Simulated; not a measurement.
# CdSe: spectra, masses and deformation potentials, part 3 of 3

Aim: levels on a fine mesh, and what follows from them: optical spectra of independent particles, band edges or the Fermi surface. Runs: cell and atoms relaxed (PAW); reference run (PAW); unstrained (PAW); all lengths changed by -0.5 % (PAW); all lengths changed by +0.5 % (PAW); z strained by -0.5 %, x and y held (PAW); z strained by +0.5 %, x and y held (PAW); equal xy, yz and zx engineering shears of -0.5 % (PAW); equal xy, yz and zx engineering shears of +0.5 % (PAW); atom 1 moved by (0.010, 0.010, 0.010) Å (PAW); atom 1 moved by (-0.010, -0.010, -0.010) Å (PAW).

DFT r²SCAN. Earlier steps stand in the parts before.

## 8. Z strained by -0.5 %, x and y held, PAW

input.yaml

```yaml
crystal:
  lattice:
    - [0.0, 3.06678024826, 3.05144634702]
    - [3.06678024826, 0.0, 3.05144634702]
    - [3.06678024826, 3.06678024826, 0.0]
  atoms:
    - { symbol: Cd, position: [0.0, 0.0, 0.0] }
    - { symbol: Se, position: [0.75, 0.75, 0.75] }
kpoints:
  mp_grid: { grid: [6, 6, 6] }
scf:
  occupations: { method: fixed }
  convergence: { dr2_threshold: 1.0e-10 }
hamiltonian:
  xc: r2scan
  pseudopotentials: { kind: paw }
output:
  forces: true
  stress: true
  eigenstates:
    kpoints:
      - [0.0, 0.0, 0.0]
      - [0.5, 0.5, 0.0]
      - [0.5, 0.0, 0.5]
      - [0.0, 0.5, 0.5]
      - [0.0, 0.5, 0.0]
      - [0.5, 0.0, 0.0]
      - [0.0, 0.0, 0.5]
      - [0.5, 0.5, 0.5]
  eigenvalues: true
```

Command:

```bash
> dft run input.yaml --threads 1 --pin off --max-ram 3072MiB --backend cpu --events-out ev --progress --plain --runs-dir out
```

Output, cut to the lines that bear on the results:

```text
[...]
Pseudopotentials: kind: paw
Pseudopotential: Cd, paw, valence charge 20, recommended cutoff 500 eV (meta_gga), Cd.paw
Pseudopotential: Se, paw, valence charge 16, recommended cutoff 500 eV (meta_gga), Se.paw
Functional definition: r2SCAN
[...]
Crystal: 2 atoms, lattice volume = 57.399 Å³
Basis set: ecut = 500 eV, 1459 PW (Γ), exchange–correlation on 128×128×128 points (64 copies of the dense FFT grid, shifted against one another)
[...]
Fermi energy:    6.903462 eV
[...]
--- Forces (eV/Å), atoms counted from 1 ---
  atom   1  Cd     0.00000000     0.00000000     0.00000000
  atom   2  Se    -0.00000000     0.00000000     0.00000000
[...]
--- Stress (GPa, compression-positive) ---
        0.242265       0.000000      -0.000000
       -0.000000       0.242265      -0.000000
       -0.000000      -0.000000       0.325869
  P = ⅓ Tr σ = 0.2701 GPa (2.701 kbar)
--- Band table (eV; the first three rows and the last of 30) ---
[... band rows left out ...]
[...]
```

Wall time 13 s (1 thread of Arm Neoverse V1, shared host); peak memory 0.47 GiB.

Gap on the 6×6×6 mesh: 1.0387 eV.

## 9. Z strained by +0.5 %, x and y held, PAW

input.yaml, as its differences from that of step 8:

```diff
@@ -2,4 +2,4 @@
   lattice:
-    - [0.0, 3.06678024826, 3.05144634702]
-    - [3.06678024826, 0.0, 3.05144634702]
+    - [0.0, 3.06678024826, 3.08211414951]
+    - [3.06678024826, 0.0, 3.08211414951]
     - [3.06678024826, 3.06678024826, 0.0]
```

Command:

```bash
> dft run input.yaml --threads 1 --pin off --max-ram 3072MiB --backend cpu --events-out ev --progress --plain --runs-dir out
```

Output, cut to the lines that bear on the results:

```text
[...]
[... 4 set-up lines as earlier in the session ...]
[...]
Crystal: 2 atoms, lattice volume = 57.975 Å³
Basis set: ecut = 500 eV, 1459 PW (Γ), exchange–correlation on 128×128×128 points (64 copies of the dense FFT grid, shifted against one another)
[...]
Fermi energy:    6.757906 eV
[...]
--- Forces (eV/Å), atoms counted from 1 ---
  atom   1  Cd    -0.00000000    -0.00000000     0.00000000
  atom   2  Se     0.00000000     0.00000000     0.00000000
[...]
--- Stress (GPa, compression-positive) ---
       -0.216873      -0.000000       0.000000
        0.000000      -0.216873       0.000000
        0.000000       0.000000      -0.304793
  P = ⅓ Tr σ = -0.2462 GPa (-2.462 kbar)
--- Band table (eV; the first three rows and the last of 30) ---
[... band rows left out ...]
[...]
```

It took 14 s on 1 thread of Arm Neoverse V1, shared host; peak memory 0.47 GiB.

Gap on the 6×6×6 mesh: 1.0215 eV.

## 10. Equal xy, yz and zx engineering shears of -0.5 %, PAW

input.yaml, as its differences from that of step 9:

```diff
@@ -2,5 +2,5 @@
   lattice:
-    - [0.0, 3.06678024826, 3.08211414951]
-    - [3.06678024826, 0.0, 3.08211414951]
-    - [3.06678024826, 3.06678024826, 0.0]
+    - [-0.01533390124, 3.05911329764, 3.05911329764]
+    - [3.05911329764, -0.01533390124, 3.05911329764]
+    - [3.05911329764, 3.05911329764, -0.01533390124]
   atoms:
@@ -29,2 +29,4 @@
       - [0.5, 0.5, 0.5]
-  eigenvalues: true
+relax:
+  f_tol: 0.002
+  max_steps: 30
```

Command:

```bash
> dft run input.yaml --threads 1 --pin off --max-ram 3072MiB --backend cpu --events-out ev --progress --plain --runs-dir out
```

Output, cut to the lines that bear on the results:

```text
[...]
[... 4 set-up lines as earlier in the session ...]
[...]
Crystal: 2 atoms, lattice volume = 57.686 Å³
Basis set: ecut = 500 eV, 1459 PW (Γ), exchange–correlation on 128×128×128 points (64 copies of the dense FFT grid, shifted against one another)
[...]
  P = ⅓ Tr σ = 0.0081 GPa (0.081 kbar)
--- Band table (eV; the first three rows and the last of 32) ---
[... band rows left out ...]
[...]
--- Relaxed structure (2 steps of the walk, 2 accepted, 0 SCFs on fresh bases) ---
  F+E_penalty+E_count = -13747.83296757 eV   max|allowed force component| = 2.925e-4 eV/Å
  atoms:
    - { symbol: Cd, position: [0.0005391331122204144, 0.0005391331122204145, 0.0005391331122204147] }
    - { symbol: Se, position: [0.7494608668877799, 0.7494608668877799, 0.7494608668877799] }
```

It took 33 s on 1 thread of Arm Neoverse V1, shared host; peak memory 0.51 GiB.

Gap on the 6×6×6 mesh: 1.0159 eV.

## 11. Equal xy, yz and zx engineering shears of +0.5 %, PAW

input.yaml, as its differences from that of step 10:

```diff
@@ -2,5 +2,5 @@
   lattice:
-    - [-0.01533390124, 3.05911329764, 3.05911329764]
-    - [3.05911329764, -0.01533390124, 3.05911329764]
-    - [3.05911329764, 3.05911329764, -0.01533390124]
+    - [0.01533390124, 3.07444719888, 3.07444719888]
+    - [3.07444719888, 0.01533390124, 3.07444719888]
+    - [3.07444719888, 3.07444719888, 0.01533390124]
   atoms:
```

Command:

```bash
> dft run input.yaml --threads 1 --pin off --max-ram 3072MiB --backend cpu --events-out ev --progress --plain --runs-dir out
```

Output, cut to the lines that bear on the results:

```text
[...]
[... 4 set-up lines as earlier in the session ...]
[...]
Crystal: 2 atoms, lattice volume = 57.686 Å³
Basis set: ecut = 500 eV, 1459 PW (Γ), exchange–correlation on 128×128×128 points (64 copies of the dense FFT grid, shifted against one another)
[...]
  P = ⅓ Tr σ = 0.0081 GPa (0.081 kbar)
--- Band table (eV; the first three rows and the last of 32) ---
[... band rows left out ...]
[...]
--- Relaxed structure (2 steps of the walk, 2 accepted, 0 SCFs on fresh bases) ---
  F+E_penalty+E_count = -13747.83296538 eV   max|allowed force component| = 6.982e-4 eV/Å
  atoms:
    - { symbol: Cd, position: [-0.0005363246917001436, -0.0005363246917001435, -0.0005363246917001435] }
    - { symbol: Se, position: [0.7505363246917002, 0.7505363246917002, 0.7505363246917005] }
```

It took 32 s on 1 thread of Arm Neoverse V1, shared host; peak memory 0.51 GiB.

Gap on the 6×6×6 mesh: 1.0262 eV.

## 12. Atom 1 moved by (0.010, 0.010, 0.010) Å, PAW

input.yaml

```yaml
crystal:
  lattice:
    - [0.0, 3.06678024826, 3.06678024826]
    - [3.06678024826, 0.0, 3.06678024826]
    - [3.06678024826, 3.06678024826, 0.0]
  atoms:
    - { symbol: Cd, position: [0.001630374398, 0.001630374398, 0.001630374398] }
    - { symbol: Se, position: [0.75, 0.75, 0.75] }
kpoints:
  mp_grid: { grid: [6, 6, 6] }
scf:
  occupations: { method: fixed }
  convergence: { dr2_threshold: 1.0e-10 }
hamiltonian:
  xc: r2scan
  pseudopotentials: { kind: paw }
output:
  forces: true
  stress: true
  eigenstates:
    kpoints:
      - [0.0, 0.0, 0.0]
      - [0.5, 0.5, 0.0]
      - [0.5, 0.0, 0.5]
      - [0.0, 0.5, 0.5]
      - [0.0, 0.5, 0.0]
      - [0.5, 0.0, 0.0]
      - [0.0, 0.0, 0.5]
      - [0.5, 0.5, 0.5]
  eigenvalues: true
```

Command:

```bash
> dft run input.yaml --threads 1 --pin off --max-ram 3072MiB --backend cpu --events-out ev --progress --plain --runs-dir out
```

Output, cut to the lines that bear on the results:

```text
[...]
[... 4 set-up lines as earlier in the session ...]
[...]
Crystal: 2 atoms, lattice volume = 57.687 Å³
Basis set: ecut = 500 eV, 1459 PW (Γ), exchange–correlation on 128×128×128 points (64 copies of the dense FFT grid, shifted against one another)
[...]
Fermi energy:    6.832632 eV
[...]
--- Forces (eV/Å), atoms counted from 1 ---
  atom   1  Cd    -0.04360837    -0.04360837    -0.04360837
  atom   2  Se     0.04360866     0.04360866     0.04360866
[...]
--- Stress (GPa, compression-positive) ---
        0.014538      -0.158246      -0.158246
       -0.158246       0.014538      -0.158246
       -0.158246      -0.158246       0.014538
  P = ⅓ Tr σ = 0.0145 GPa (0.145 kbar)
--- Band table (eV; the first three rows and the last of 32) ---
[... band rows left out ...]
[...]
```

Wall time 14 s (1 thread of Arm Neoverse V1, shared host); peak memory 0.48 GiB.

Gap on the 6×6×6 mesh: 1.0281 eV.

## 13. Atom 1 moved by (-0.010, -0.010, -0.010) Å, PAW

input.yaml, as its differences from that of step 12:

```diff
@@ -6,3 +6,3 @@
   atoms:
-    - { symbol: Cd, position: [0.001630374398, 0.001630374398, 0.001630374398] }
+    - { symbol: Cd, position: [-0.001630374398, -0.001630374398, -0.001630374398] }
     - { symbol: Se, position: [0.75, 0.75, 0.75] }
```

Command:

```bash
> dft run input.yaml --threads 1 --pin off --max-ram 3072MiB --backend cpu --events-out ev --progress --plain --runs-dir out
```

Output, cut to the lines that bear on the results:

```text
[...]
[... 4 set-up lines as earlier in the session ...]
[...]
Crystal: 2 atoms, lattice volume = 57.687 Å³
Basis set: ecut = 500 eV, 1459 PW (Γ), exchange–correlation on 128×128×128 points (64 copies of the dense FFT grid, shifted against one another)
[...]
Fermi energy:    6.827881 eV
[...]
--- Forces (eV/Å), atoms counted from 1 ---
  atom   1  Cd     0.04692056     0.04692056     0.04692056
  atom   2  Se    -0.04692092    -0.04692092    -0.04692092
[...]
--- Stress (GPa, compression-positive) ---
        0.014796       0.167928       0.167928
        0.167928       0.014796       0.167928
        0.167928       0.167928       0.014796
  P = ⅓ Tr σ = 0.0148 GPa (0.148 kbar)
--- Band table (eV; the first three rows and the last of 32) ---
[... band rows left out ...]
[...]
```

Run time: 14 s. Hardware: 1 thread of Arm Neoverse V1, shared host; peak memory 0.48 GiB.

Gap on the 6×6×6 mesh: 1.0329 eV.

## 14. All runs together

| run | mesh | gap (eV) | direct gap (eV) | ε∞ (xx) |
| --- | --- | --- | --- | --- |
| reference run, PAW | 12×12×12 | 1.038 | 1.038 | 6.71 |

Deformation potentials: slopes of each set's centre against the top valence set, and in brackets the rate at which a degenerate set splits.

```tsv
point	side	bands	level (eV)	d/d ln V (eV)	d/d εzz (eV)	d/d shear (eV)	d/d move (eV/Å)
Γ	valence	3	0.00	0.00	0.00 (3.14)	0.00 (6.67)	0.00 (0.93)
Γ	conduction	1	1.04	-2.24	-2.24	0.00	0.00
X	valence	2	-1.79	3.35	6.09	0.00 (8.37)	0.00 (0.38)
X	conduction	1	3.51	1.62	3.84	0.00	0.00
X	valence	2	-1.79	3.35	1.98 (1.55)	0.00 (8.37)	0.00 (0.38)
X	conduction	1	3.51	1.62	0.51	0.00	0.00
L	valence	2	-0.72	1.39	1.39 (4.35)	-1.26 (6.58)	-0.16 (2.39)
L	conduction	1	2.84	-1.51	-1.51	-3.19	0.52
L	valence	2	-0.72	1.39	1.39 (4.35)	3.79	0.47
L	conduction	1	2.84	-1.51	-1.51	9.57	-1.54
```

## 15. Outcome

The summary covers parts 1 to 3.

| quantity | value |
| --- | --- |
| gap (PAW) | 1.04 eV |
| least direct gap | 1.04 eV |
| ε∞ (xx, yy, zz) | 6.71, 6.71, 6.71 |
| strongest local maximum of Im εxx | 5.6 eV |
| peak of the loss function along x | 13.1 eV |
| volume deformation potential of the gap to Γ | -2.24 eV |

What this shows: The gap is 1.04 eV, direct. It is a Kohn-Sham gap, and the spectra are not shifted. The spectra hold no excitons and no local fields. The gap to Γ narrows as the cell expands, by 22 meV for each per cent of volume. Cautions: frozen-core PAW files fitted under PBE, their cores solved anew for the functional of the run; no spin-orbit coupling on heavy atoms; semilocal gaps are low, and what follows the gap (onsets, screening, light masses) shifts with it; filled d bands lie too high at this level, so their transitions start too early.
